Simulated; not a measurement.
# Molecular dynamics of Rb2CuPbN6O12

Input file:

```yaml
crystal:
  lattice:
    - [0.0, 5.463898, 5.468948]
    - [5.358706, 0.0, 5.468948]
    - [5.358706, 5.463898, 0.0]
  atoms:
    - { symbol: Rb, position: [0.71831095, 0.76609437, 0.76450655] }
    - { symbol: Rb, position: [0.24707291, 0.26493243, 0.22781666] }
    - { symbol: Cu, position: [0.01274598, -0.00028924, -0.0070746] }
    - { symbol: Pb, position: [0.50867722, 0.48756254, 0.50995866] }
    - { symbol: "N", position: [0.17912198, 0.81160055, 0.21849436] }
    - { symbol: "N", position: [0.79469791, 0.19846429, 0.8135652] }
    - { symbol: "N", position: [0.18645183, 0.81354536, 0.79756033] }
    - { symbol: "N", position: [0.80072003, 0.18694693, 0.19524586] }
    - { symbol: "N", position: [0.21949119, 0.20049128, 0.79223071] }
    - { symbol: "N", position: [0.82128818, 0.76869964, 0.19147912] }
    - { symbol: O, position: [0.37790186, 0.17564121, 0.63505595] }
    - { symbol: O, position: [0.85132144, 0.62736566, 0.13452727] }
    - { symbol: O, position: [0.16498006, 0.34880761, 0.86017528] }
    - { symbol: O, position: [0.64594613, 0.85008894, 0.31483339] }
    - { symbol: O, position: [0.35649358, 0.83426118, 0.15690928] }
    - { symbol: O, position: [0.63662589, 0.15409938, 0.85660331] }
    - { symbol: O, position: [0.84416963, 0.35409864, 0.65275423] }
    - { symbol: O, position: [0.14959097, 0.64502159, 0.3580225] }
    - { symbol: O, position: [0.37066515, 0.6770189, 0.79664969] }
    - { symbol: O, position: [0.13521951, 0.85312727, 0.64541507] }
    - { symbol: O, position: [0.663566, 0.36696547, 0.15041604] }
    - { symbol: O, position: [0.82388854, 0.12771106, 0.37126673] }
basis:
  ecutwfc: 420.0
kpoints:
  mp_grid: { grid: [2, 2, 2] }
hamiltonian:
  xc: pbe
scf:
  occupations: { method: fermi_dirac, width: 0.05 }
  lower_state_search: "off"
md:
  timestep: 1
  n_steps: 240
  ensemble: nve
  temperature: 800.0
  initial_velocities: maxwell_boltzmann
  seed: 213451
```

Command:

```bash
$ dft run input.yaml --threads 2 --pin off --max-ram 5120MiB --backend cpu --events-out ev --progress --plain --runs-dir out
```

It goes on from the last frame of an earlier run, with new velocities.

Output, in part (step lines):

```
md step     0: t =     0.00 fs  T =   800.0 K  F+E_penalty+E_count = -34162.71623085 eV  E_kin = 2.171568 eV  conserved = -34160.54466287 eV  (17 SCF iters)
md step     1: t =     1.00 fs  T =   781.6 K  F+E_penalty+E_count = -34162.66543089 eV  E_kin = 2.121605 eV  conserved = -34160.54382579 eV  (15 SCF iters)
md step     2: t =     2.00 fs  T =   750.6 K  F+E_penalty+E_count = -34162.58028650 eV  E_kin = 2.037470 eV  conserved = -34160.54281690 eV  (15 SCF iters)
md step     3: t =     3.00 fs  T =   712.8 K  F+E_penalty+E_count = -34162.47660044 eV  E_kin = 1.934874 eV  conserved = -34160.54172665 eV  (14 SCF iters)
md step     4: t =     4.00 fs  T =   674.6 K  F+E_penalty+E_count = -34162.37171411 eV  E_kin = 1.831069 eV  conserved = -34160.54064559 eV  (14 SCF iters)
md step     5: t =     5.00 fs  T =   642.2 K  F+E_penalty+E_count = -34162.28281114 eV  E_kin = 1.743095 eV  conserved = -34160.53971653 eV  (7 SCF iters)
md step     6: t =     6.00 fs  T =   620.9 K  F+E_penalty+E_count = -34162.22450842 eV  E_kin = 1.685376 eV  conserved = -34160.53913207 eV  (5 SCF iters)
md step     7: t =     7.00 fs  T =   614.0 K  F+E_penalty+E_count = -34162.20586303 eV  E_kin = 1.666799 eV  conserved = -34160.53906357 eV  (5 SCF iters)
[... lines left out ...]
md step   240: t =   240.00 fs  T =   646.7 K  F+E_penalty+E_count = -34162.29617525 eV  E_kin = 1.755399 eV  conserved = -34160.54077658 eV  (14 SCF iters)
```

The steps, from the saved trajectory:

```csv
time (fs),T (K),potential energy less start (eV),conserved less start (meV/atom)
0,800,0.000,0.00
8,622,0.488,0.23
16,616,0.502,0.10
24,622,0.482,-0.05
32,344,1.244,0.31
40,503,0.806,0.06
48,563,0.644,0.06
56,468,0.907,0.24
64,663,0.371,-0.06
72,546,0.692,0.08
80,456,0.939,0.18
88,519,0.764,0.01
96,388,1.124,0.19
104,404,1.078,0.20
112,497,0.824,0.09
120,448,0.960,0.25
128,558,0.658,0.11
136,523,0.754,0.12
144,481,0.871,0.21
152,594,0.561,0.02
160,468,0.905,0.21
168,589,0.575,0.08
176,554,0.669,0.06
184,443,0.972,0.18
192,545,0.692,0.02
200,435,0.994,0.11
208,453,0.944,0.15
216,536,0.720,0.11
224,564,0.642,0.14
232,647,0.417,0.13
240,647,0.420,0.18
```

All steps were run. The conserved energy stayed within 0.31 meV per atom of its start (net change 0.18 meV per atom), so the integration is sound. A run of 0.24 ps of so small a system gives no equilibrium averages. Limits of this set-up: coarse k mesh, odd electron count without spin.

Mean squared displacements from the first frame to the last, about the centre of mass: Rb 0.09 Å², Cu 0.03 Å², Pb 0.02 Å², N 0.06 Å², O 0.13 Å².

Last frame:

```xyz
22
Lattice="0.0000 5.4639 5.4689 5.3587 0.0000 5.4689 5.3587 5.4639 0.0000" Properties=species:S:1:pos:R:3
Rb 7.973 8.244 8.322
Rb 2.604 2.831 2.806
Cu -0.026 -0.143 0.040
Pb 5.353 5.418 5.464
N 5.607 2.279 5.377
N 5.420 8.662 5.282
N 8.680 5.610 5.391
N 2.139 5.439 5.611
N 5.250 5.504 2.143
N 5.464 5.347 8.678
O 4.138 5.628 2.728
O 4.426 5.322 8.039
O 6.318 5.368 2.763
O 6.566 5.606 8.164
O 5.524 3.055 6.399
O 5.448 8.065 4.247
O 5.199 8.093 6.380
O 5.742 2.835 4.316
O 7.878 6.543 5.411
O 8.032 4.496 5.104
O 2.778 4.358 5.486
O 2.833 6.521 5.779
```

Time of the run: 19 min on 2 threads of Intel(R) Xeon(R) Platinum 8488C (Sapphire Rapids) (shared host), peak memory 1 GiB.
